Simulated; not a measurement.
# AlAsH3 (doublet): correlated methods under varied settings at a displaced geometry (v2)

What do other methods and options give for AlAsH3 (doublet) at this geometry, and how long do they take?

Method: the settings change from run to run; program: unnamed code, Gaussian basis.

24 further runs of the same task are left out: 3 for a known fault of the program, 9 that didn't finish, 12 set aside as unsound or not needed.

## 1. The system

The geometry is a PBE0/def2-TZVP stationary point (not a proven minimum) with its atoms shifted at random (size 0.100 Å). No spin-orbit coupling is included. The filled d shell of As may be among the frozen orbitals whatever the setting's name suggests; the logs give the count.

5 atoms, charge 0, spin multiplicity 2.

Atoms are counted from 1 here; the program's logs count them from 0.

Bond lengths: Al1–As2 2.434 Å, Al1–H3 1.571 Å, Al1–H4 1.667 Å, As2–H5 1.430 Å. Angles: As2–Al1–H3 121.9°, As2–Al1–H4 117.3°, H3–Al1–H4 120.3°, Al1–As2–H5 94.9°.

Geometry (Å):

```xyz
5
charge 0, multiplicity 2
Al    0.1197    0.0164    1.7430
As   -0.0452   -0.0234   -0.6850
H     0.0314    1.3557    2.5588
H     0.1145   -1.4512    2.5338
H     0.0115    1.3970   -0.8357
```

## 2. MRCISD+Q(3,4)/STO-3G

in.yaml reads:

```yaml
crystal:
  periodic: [false, false, false]
  atoms:
    - {symbol: Al, position_ang: [0.119663, 0.016422, 1.743034]}
    - {symbol: As, position_ang: [-0.045211, -0.023424, -0.684988]}
    - {symbol: H, position_ang: [0.031409, 1.355703, 2.558805]}
    - {symbol: H, position_ang: [0.114517, -1.451163, 2.533785]}
    - {symbol: H, position_ang: [0.011459, 1.396979, -0.835745]}
basis:
  gaussian: {orbitals: STO-3G}
magnetization: {spin_polarized: false, initial_magnetization: 1}
correlation: {method: fic_mrcisd_q, electrons: outside_noble_gas, active_space: {window: {electrons: 3, orbitals: 4}, states: [{multiplicity: 2, weights: [1, 0.5, 1, 0.5]}]}}
accuracy: high
```

Run with:

```sh
dft run in.yaml --threads 1 --pin off --events-out ev --progress --plain --max-ram 2393MiB
```

What it wrote:

```text
Functional definition: HF
  name "HF"
  cite "Fock, Z. Phys. 61, 126 (1930) doi:10.1007/BF01340294"
  parent pbe
  exchange = exact_x
  correlation = 0
439 factors; integrals over basis functions are off by at most 1.5e-8 eV
mean field evaluation 1: about -66667.3229 eV, gradient 1.4e1 eV
mean field evaluation 2: about -66667.3326 eV, gradient 1.4e1 eV
mean field evaluation 4: about -66668.2273 eV, gradient 7.5e-1 eV
mean field evaluation 8: about -66668.2306 eV, gradient 1.8e-6 eV
mean field -66668.23059169 eV, -2450.0122848947 hartree, gradient 5.5e-8 eV, S^2 0.750000; 0 other end points of the search recorded, 0 dependent functions left out
reference -66668.23059169 eV, -2450.0122848947 hartree; 25, 24 occupied and 5, 6 virtual orbitals, 439 factors
state -66668.40588942 eV, -2450.0187269676 hartree
state -66665.90814883 eV, -2449.9269366941 hartree
state -66661.33778501 eV, -2449.7589789216 hartree
state -66660.92574814 eV, -2449.7438368459 hartree
contracted CI cycle   1: correlation 0.00000000 eV, 0.0000000000 hartree, residual 7.70e0 eV
contracted CI cycle   2: correlation -1.72922903 eV, -0.0635479946 hartree, residual 1.36e0 eV
contracted CI cycle   3: correlation -1.78419369 eV, -0.0655679087 hartree, residual 2.81e-1 eV
contracted CI cycle   4: correlation -1.78644612 eV, -0.0656506839 hartree, residual 9.14e-2 eV
contracted CI cycle   5: correlation -1.78667883 eV, -0.0656592360 hartree, residual 3.05e-2 eV
contracted CI cycle   6: correlation -1.78670438 eV, -0.0656601749 hartree, residual 9.44e-3 eV
contracted CI cycle   7: correlation -1.78670663 eV, -0.0656602576 hartree, residual 2.60e-3 eV
contracted CI cycle   8: correlation -1.78670681 eV, -0.0656602642 hartree, residual 7.31e-4 eV
contracted CI cycle   9: correlation -1.78670682 eV, -0.0656602646 hartree, residual 2.11e-4 eV
contracted CI cycle  10: correlation -1.78670682 eV, -0.0656602647 hartree, residual 6.04e-5 eV
contracted CI cycle  11: correlation -1.78670682 eV, -0.0656602647 hartree, residual 1.68e-5 eV
contracted CI cycle  12: correlation -1.78670682 eV, -0.0656602647 hartree, residual 5.91e-6 eV
state -66668.40588942 eV, -2450.0187269676 hartree; corrected -66670.29681054 eV, -2450.0882170372 hartree
contracted CI cycle   1: correlation 0.00000000 eV, 0.0000000000 hartree, residual 8.03e0 eV
contracted CI cycle   2: correlation -2.04503679 eV, -0.0751537157 hartree, residual 1.66e0 eV
contracted CI cycle   3: correlation -2.14334269 eV, -0.0787663910 hartree, residual 4.56e-1 eV
contracted CI cycle   4: correlation -2.15268928 eV, -0.0791098718 hartree, residual 2.26e-1 eV
contracted CI cycle   5: correlation -2.15473944 eV, -0.0791852138 hartree, residual 9.68e-2 eV
contracted CI cycle   6: correlation -2.15507341 eV, -0.0791974871 hartree, residual 3.52e-2 eV
contracted CI cycle   7: correlation -2.15511645 eV, -0.0791990688 hartree, residual 1.28e-2 eV
contracted CI cycle   8: correlation -2.15512185 eV, -0.0791992673 hartree, residual 4.82e-3 eV
contracted CI cycle   9: correlation -2.15512255 eV, -0.0791992931 hartree, residual 1.77e-3 eV
contracted CI cycle  10: correlation -2.15512265 eV, -0.0791992968 hartree, residual 5.59e-4 eV
contracted CI cycle  11: correlation -2.15512267 eV, -0.0791992972 hartree, residual 2.15e-4 eV
contracted CI cycle  12: correlation -2.15512267 eV, -0.0791992972 hartree, residual 7.87e-5 eV
contracted CI cycle  13: correlation -2.15512267 eV, -0.0791992972 hartree, residual 2.95e-5 eV
contracted CI cycle  14: correlation -2.15512267 eV, -0.0791992972 hartree, residual 1.03e-5 eV
contracted CI cycle  15: correlation -2.15512267 eV, -0.0791992972 hartree, residual 3.55e-6 eV
contracted CI cycle  16: correlation -2.15512267 eV, -0.0791992972 hartree, residual 1.17e-6 eV
contracted CI cycle  17: correlation -2.15512267 eV, -0.0791992972 hartree, residual 3.27e-7 eV
state -66665.90814883 eV, -2449.9269366941 hartree; corrected -66668.28142136 eV, -2450.0141528507 hartree
contracted CI cycle   1: correlation 0.00000000 eV, 0.0000000000 hartree, residual 7.85e0 eV
contracted CI cycle   2: correlation -1.91548071 eV, -0.0703926176 hartree, residual 1.75e0 eV
contracted CI cycle   3: correlation -2.02392213 eV, -0.0743777663 hartree, residual 4.52e-1 eV
contracted CI cycle   4: correlation -2.03147368 eV, -0.0746552806 hartree, residual 1.57e-1 eV
contracted CI cycle   5: correlation -2.03279011 eV, -0.0747036587 hartree, residual 9.63e-2 eV
contracted CI cycle   6: correlation -2.03430174 eV, -0.0747592101 hartree, residual 1.62e-1 eV
contracted CI cycle   7: correlation -2.03822789 eV, -0.0749034934 hartree, residual 2.57e-1 eV
contracted CI cycle   8: correlation -2.04505411 eV, -0.0751543525 hartree, residual 2.65e-1 eV
contracted CI cycle   9: correlation -2.04883832 eV, -0.0752934196 hartree, residual 1.42e-1 eV
contracted CI cycle  10: correlation -2.04964367 eV, -0.0753230154 hartree, residual 5.70e-2 eV
contracted CI cycle  11: correlation -2.04976641 eV, -0.0753275261 hartree, residual 2.12e-2 eV
contracted CI cycle  12: correlation -2.04978500 eV, -0.0753282092 hartree, residual 9.37e-3 eV
contracted CI cycle  13: correlation -2.04978942 eV, -0.0753283718 hartree, residual 4.70e-3 eV
contracted CI cycle  14: correlation -2.04979091 eV, -0.0753284266 hartree, residual 3.56e-3 eV
contracted CI cycle  15: correlation -2.04979177 eV, -0.0753284581 hartree, residual 2.52e-3 eV
contracted CI cycle  16: correlation -2.04979211 eV, -0.0753284707 hartree, residual 1.54e-3 eV
contracted CI cycle  17: correlation -2.04979230 eV, -0.0753284777 hartree, residual 1.59e-3 eV
contracted CI cycle  18: correlation -2.04979263 eV, -0.0753284896 hartree, residual 2.35e-3 eV
contracted CI cycle  19: correlation -2.04979319 eV, -0.0753285105 hartree, residual 2.47e-3 eV
contracted CI cycle  20: correlation -2.04979356 eV, -0.0753285239 hartree, residual 1.48e-3 eV
contracted CI cycle  21: correlation -2.04979366 eV, -0.0753285277 hartree, residual 7.42e-4 eV
contracted CI cycle  22: correlation -2.04979369 eV, -0.0753285286 hartree, residual 3.67e-4 eV
contracted CI cycle  23: correlation -2.04979369 eV, -0.0753285288 hartree, residual 1.52e-4 eV
contracted CI cycle  24: correlation -2.04979369 eV, -0.0753285289 hartree, residual 6.16e-5 eV
contracted CI cycle  25: correlation -2.04979369 eV, -0.0753285289 hartree, residual 2.55e-5 eV
contracted CI cycle  26: correlation -2.04979369 eV, -0.0753285289 hartree, residual 1.44e-5 eV
contracted CI cycle  27: correlation -2.04979369 eV, -0.0753285289 hartree, residual 1.32e-5 eV
contracted CI cycle  28: correlation -2.04979369 eV, -0.0753285289 hartree, residual 2.05e-5 eV
contracted CI cycle  29: correlation -2.04979369 eV, -0.0753285289 hartree, residual 2.73e-5 eV
contracted CI cycle  30: correlation -2.04979369 eV, -0.0753285289 hartree, residual 1.31e-5 eV
contracted CI cycle  31: correlation -2.04979369 eV, -0.0753285289 hartree, residual 5.62e-6 eV
contracted CI cycle  32: correlation -2.04979369 eV, -0.0753285289 hartree, residual 2.49e-6 eV
contracted CI cycle  33: correlation -2.04979369 eV, -0.0753285289 hartree, residual 1.04e-6 eV
contracted CI cycle  34: correlation -2.04979369 eV, -0.0753285289 hartree, residual 5.78e-7 eV
contracted CI cycle  35: correlation -2.04979369 eV, -0.0753285289 hartree, residual 4.33e-7 eV
contracted CI cycle  36: correlation -2.04979369 eV, -0.0753285289 hartree, residual 2.60e-7 eV
contracted CI cycle  37: correlation -2.04979369 eV, -0.0753285289 hartree, residual 1.42e-7 eV
contracted CI cycle  38: correlation -2.04979369 eV, -0.0753285289 hartree, residual 1.16e-7 eV
contracted CI cycle  39: correlation -2.04979369 eV, -0.0753285289 hartree, residual 1.77e-7 eV
contracted CI cycle  40: correlation -2.04979369 eV, -0.0753285289 hartree, residual 2.20e-7 eV
contracted CI cycle  41: correlation -2.04979369 eV, -0.0753285289 hartree, residual 1.50e-7 eV
contracted CI cycle  42: correlation -2.04979369 eV, -0.0753285289 hartree, residual 7.77e-8 eV
contracted CI cycle  43: correlation -2.04979369 eV, -0.0753285289 hartree, residual 3.60e-8 eV
contracted CI cycle  44: correlation -2.04979369 eV, -0.0753285289 hartree, residual 1.59e-8 eV
state -66661.33778501 eV, -2449.7589789216 hartree; corrected -66663.96199769 eV, -2449.8554169586 hartree
contracted CI cycle   1: correlation 0.00000000 eV, 0.0000000000 hartree, residual 7.95e0 eV
contracted CI cycle   2: correlation -1.96076679 eV, -0.0720568505 hartree, residual 1.87e0 eV
contracted CI cycle   3: correlation -2.08488177 eV, -0.0766179919 hartree, residual 5.33e-1 eV
contracted CI cycle   4: correlation -2.09914761 eV, -0.0771422518 hartree, residual 3.05e-1 eV
contracted CI cycle   5: correlation -2.11354624 eV, -0.0776713916 hartree, residual 5.70e-1 eV
contracted CI cycle   6: correlation -1.94020642 eV, -0.0713012707 hartree, residual 1.85e0 eV
contracted CI cycle   7: correlation -2.02440881 eV, -0.0743956516 hartree, residual 5.26e-1 eV
contracted CI cycle   8: correlation -2.03684283 eV, -0.0748525933 hartree, residual 2.42e-1 eV
contracted CI cycle   9: correlation -2.04058156 eV, -0.0749899893 hartree, residual 1.53e-1 eV
contracted CI cycle  10: correlation -2.04241727 eV, -0.0750574502 hartree, residual 1.29e-1 eV
contracted CI cycle  11: correlation -2.04369484 eV, -0.0751044001 hartree, residual 1.06e-1 eV
contracted CI cycle  12: correlation -2.04460404 eV, -0.0751378125 hartree, residual 1.04e-1 eV
contracted CI cycle  13: correlation -2.04649190 eV, -0.0752071902 hartree, residual 2.24e-1 eV
contracted CI cycle  14: correlation -2.03822363 eV, -0.0749033369 hartree, residual 3.57e-1 eV
contracted CI cycle  15: correlation -2.04170600 eV, -0.0750313117 hartree, residual 9.24e-2 eV
contracted CI cycle  16: correlation -2.04216849 eV, -0.0750483078 hartree, residual 4.47e-2 eV
contracted CI cycle  17: correlation -2.04228007 eV, -0.0750524084 hartree, residual 2.47e-2 eV
contracted CI cycle  18: correlation -2.04231675 eV, -0.0750537561 hartree, residual 1.45e-2 eV
contracted CI cycle  19: correlation -2.04233069 eV, -0.0750542686 hartree, residual 1.15e-2 eV
contracted CI cycle  20: correlation -2.04234714 eV, -0.0750548732 hartree, residual 1.79e-2 eV
contracted CI cycle  21: correlation -2.04262377 eV, -0.0750650392 hartree, residual 1.74e-1 eV
contracted CI cycle  22: correlation -2.04226965 eV, -0.0750520252 hartree, residual 2.07e-2 eV
contracted CI cycle  23: correlation -2.04228725 eV, -0.0750526720 hartree, residual 8.76e-3 eV
contracted CI cycle  24: correlation -2.04229173 eV, -0.0750528366 hartree, residual 5.24e-3 eV
contracted CI cycle  25: correlation -2.04229361 eV, -0.0750529059 hartree, residual 3.58e-3 eV
contracted CI cycle  26: correlation -2.04229447 eV, -0.0750529374 hartree, residual 2.39e-3 eV
contracted CI cycle  27: correlation -2.04229485 eV, -0.0750529516 hartree, residual 1.81e-3 eV
contracted CI cycle  28: correlation -2.04229519 eV, -0.0750529638 hartree, residual 2.08e-3 eV
contracted CI cycle  29: correlation -2.04229666 eV, -0.0750530180 hartree, residual 7.54e-3 eV
contracted CI cycle  30: correlation -2.04229331 eV, -0.0750528948 hartree, residual 4.30e-3 eV
contracted CI cycle  31: correlation -2.04229397 eV, -0.0750529190 hartree, residual 1.47e-3 eV
contracted CI cycle  32: correlation -2.04229408 eV, -0.0750529230 hartree, residual 6.80e-4 eV
contracted CI cycle  33: correlation -2.04229410 eV, -0.0750529238 hartree, residual 3.27e-4 eV
contracted CI cycle  34: correlation -2.04229411 eV, -0.0750529241 hartree, residual 2.13e-4 eV
contracted CI cycle  35: correlation -2.04229411 eV, -0.0750529243 hartree, residual 2.52e-4 eV
contracted CI cycle  36: correlation -2.04229413 eV, -0.0750529248 hartree, residual 6.50e-4 eV
contracted CI cycle  37: correlation -2.04229405 eV, -0.0750529219 hartree, residual 1.20e-3 eV
contracted CI cycle  38: correlation -2.04229409 eV, -0.0750529234 hartree, residual 3.37e-4 eV
contracted CI cycle  39: correlation -2.04229409 eV, -0.0750529236 hartree, residual 2.00e-4 eV
contracted CI cycle  40: correlation -2.04229410 eV, -0.0750529237 hartree, residual 1.03e-4 eV
contracted CI cycle  41: correlation -2.04229410 eV, -0.0750529237 hartree, residual 4.56e-5 eV
contracted CI cycle  42: correlation -2.04229410 eV, -0.0750529237 hartree, residual 2.62e-5 eV
contracted CI cycle  43: correlation -2.04229410 eV, -0.0750529237 hartree, residual 3.37e-5 eV
contracted CI cycle  44: correlation -2.04229410 eV, -0.0750529238 hartree, residual 2.37e-4 eV
contracted CI cycle  45: correlation -2.04229410 eV, -0.0750529237 hartree, residual 5.34e-5 eV
contracted CI cycle  46: correlation -2.04229410 eV, -0.0750529237 hartree, residual 1.98e-5 eV
contracted CI cycle  47: correlation -2.04229410 eV, -0.0750529237 hartree, residual 1.19e-5 eV
contracted CI cycle  48: correlation -2.04229410 eV, -0.0750529237 hartree, residual 8.61e-6 eV
contracted CI cycle  49: correlation -2.04229410 eV, -0.0750529237 hartree, residual 5.65e-6 eV
contracted CI cycle  50: correlation -2.04229410 eV, -0.0750529237 hartree, residual 4.62e-6 eV
contracted CI cycle  51: correlation -2.04229410 eV, -0.0750529237 hartree, residual 5.80e-6 eV
contracted CI cycle  52: correlation -2.04229410 eV, -0.0750529237 hartree, residual 2.20e-5 eV
contracted CI cycle  53: correlation -2.04229410 eV, -0.0750529237 hartree, residual 1.09e-5 eV
contracted CI cycle  54: correlation -2.04229410 eV, -0.0750529237 hartree, residual 3.75e-6 eV
contracted CI cycle  55: correlation -2.04229410 eV, -0.0750529237 hartree, residual 1.82e-6 eV
contracted CI cycle  56: correlation -2.04229410 eV, -0.0750529237 hartree, residual 1.06e-6 eV
contracted CI cycle  57: correlation -2.04229410 eV, -0.0750529237 hartree, residual 6.18e-7 eV
contracted CI cycle  58: correlation -2.04229410 eV, -0.0750529237 hartree, residual 5.47e-7 eV
contracted CI cycle  59: correlation -2.04229410 eV, -0.0750529237 hartree, residual 1.17e-6 eV
contracted CI cycle  60: correlation -2.04229410 eV, -0.0750529237 hartree, residual 3.63e-6 eV
contracted CI cycle  61: correlation -2.04229410 eV, -0.0750529237 hartree, residual 6.98e-7 eV
contracted CI cycle  62: correlation -2.04229410 eV, -0.0750529237 hartree, residual 3.70e-7 eV
contracted CI cycle  63: correlation -2.04229410 eV, -0.0750529237 hartree, residual 2.53e-7 eV
contracted CI cycle  64: correlation -2.04229410 eV, -0.0750529237 hartree, residual 1.70e-7 eV
contracted CI cycle  65: correlation -2.04229410 eV, -0.0750529237 hartree, residual 9.43e-8 eV
contracted CI cycle  66: correlation -2.04229410 eV, -0.0750529237 hartree, residual 7.88e-8 eV
contracted CI cycle  67: correlation -2.04229410 eV, -0.0750529237 hartree, residual 1.51e-7 eV
contracted CI cycle  68: correlation -2.04229410 eV, -0.0750529237 hartree, residual 5.98e-7 eV
contracted CI cycle  69: correlation -2.04229410 eV, -0.0750529237 hartree, residual 8.89e-8 eV
contracted CI cycle  70: correlation -2.04229410 eV, -0.0750529237 hartree, residual 4.09e-8 eV
contracted CI cycle  71: correlation -2.04229410 eV, -0.0750529237 hartree, residual 2.16e-8 eV
state -66660.92574814 eV, -2449.7438368459 hartree; corrected -66663.47620529 eV, -2449.8375644174 hartree
Total energy: -66666.71254052 eV, -2449.9564975433 hartree
```

Run time: 9 s. Hardware: 1 thread of Intel Xeon at 2.50GHz, shared host.

From the report: 24 determinants; active occupations (of the averaged states) 1.47, 1.00, 0.48, 0.05.

## 3. BCCD on ROHF/cc-pVDZ

Changes to in.yaml since step 2:

```diff
@@ -9,5 +9,4 @@
 basis:
-  gaussian: {orbitals: STO-3G}
+  gaussian: {orbitals: cc-pVDZ}
 magnetization: {spin_polarized: false, initial_magnetization: 1}
-correlation: {method: fic_mrcisd_q, electrons: outside_noble_gas, active_space: {window: {electrons: 3, orbitals: 4}, states: [{multiplicity: 2, weights: [1, 0.5, 1, 0.5]}]}}
-accuracy: high
+correlation: {method: bccd, electrons: outside_noble_gas}
```

Launched as before.

What it wrote, shortened:

```text
Functional definition: HF
  name "HF"
  cite "Fock, Z. Phys. 61, 126 (1930) doi:10.1007/BF01340294"
  parent pbe
[...]
639 factors; integrals over basis functions are off by at most 1.0e-3 eV
[...]
mean field -67424.68280491 eV, -2477.8113909888 hartree, gradient 2.1e-6 eV, S^2 0.750000; 3 other end points of the search recorded, 0 dependent functions left out
determinant -67424.68280491 eV, -2477.8113909888 hartree, with singles and doubles -67429.98905720 eV, -2478.0063921639 hartree
determinant -67423.23832936 eV, -2477.7583074917 hartree, with singles and doubles -67428.69416343 eV, -2477.9588056956 hartree
19 core orbitals not correlated: weight in the atoms' cores, before any rotation towards them, 1.000 or more for the frozen orbitals, at most 0.000 for the correlated occupied ones
reference -67424.68280491 eV, -2477.8113909888 hartree; 6, 5 occupied and 35, 36 virtual orbitals, 639 factors
second order -4.25655459 eV of doubles, -0.05388250 eV of singles
cycle   1  -5.30482648 eV  change    1.4e-3 eV  update   3.4e-3
[...]
cycle   9  -5.30366376 eV  change    4.7e-6 eV  update   9.7e-6
Total energy: -67429.98646866 eV, -2478.0062970370 hartree
```

Run time: 18 s. Hardware: 1 thread of Intel Xeon at 2.50GHz, shared host.

From the report: correlation -5.3037 eV; largest double amplitude 0.04.

## 4. MP2 on UHF/cc-pVDZ

Changes to in.yaml since step 3:

```diff
@@ -10,3 +10,4 @@
   gaussian: {orbitals: cc-pVDZ}
-magnetization: {spin_polarized: false, initial_magnetization: 1}
-correlation: {method: bccd, electrons: outside_noble_gas}
+magnetization: {spin_polarized: true, initial_magnetization: 1}
+correlation: {method: mp2, electrons: outside_noble_gas}
+output: {forces: true}
```

Launched as before.

What it wrote, shortened:

```text
Functional definition: HF
  name "HF"
  cite "Fock, Z. Phys. 61, 126 (1930) doi:10.1007/BF01340294"
  parent pbe
[...]
639 factors; integrals over basis functions are off by at most 1.0e-3 eV
[...]
mean field -67424.77209781 eV, -2477.8146724426 hartree, gradient 3.4e-6 eV, S^2 0.759261; 2 other end points of the search recorded, 0 dependent functions left out
19 core orbitals not correlated: weight in the atoms' cores, before any rotation towards them, 1.000 or more for the frozen orbitals, at most 0.000 for the correlated occupied ones
reference -67424.77209781 eV, -2477.8146724426 hartree; 6, 5 occupied and 35, 36 virtual orbitals, 639 factors
second order -4.21008111 eV of doubles, -0.00000000 eV of singles
[...]
Total energy: -67428.98217892 eV, -2477.9693900695 hartree
Atom 0 at     0.119663     0.016422     1.743034 Å, force    -0.218861    -0.935733     0.556203 eV/Å
Atom 1 at    -0.045211    -0.023424    -0.684988 Å, force    -0.060452    -2.289701    -0.093833 eV/Å
Atom 2 at     0.031409     1.355703     2.558805 Å, force     0.082616     0.169310     0.145205 eV/Å
Atom 3 at     0.114517    -1.451163     2.533785 Å, force     0.093527     0.837777    -0.449414 eV/Å
Atom 4 at     0.011459     1.396979    -0.835745 Å, force     0.103169     2.218347    -0.158160 eV/Å
Dipole moment:     0.068453     0.137980     0.037787 e Å
```

It took 10 s on 1 thread of Intel Xeon at 2.50GHz, shared host.

From the report: ⟨S²⟩ of the determinant 0.759 (pure doublet: 0.75).

[end of part 1 of 2]
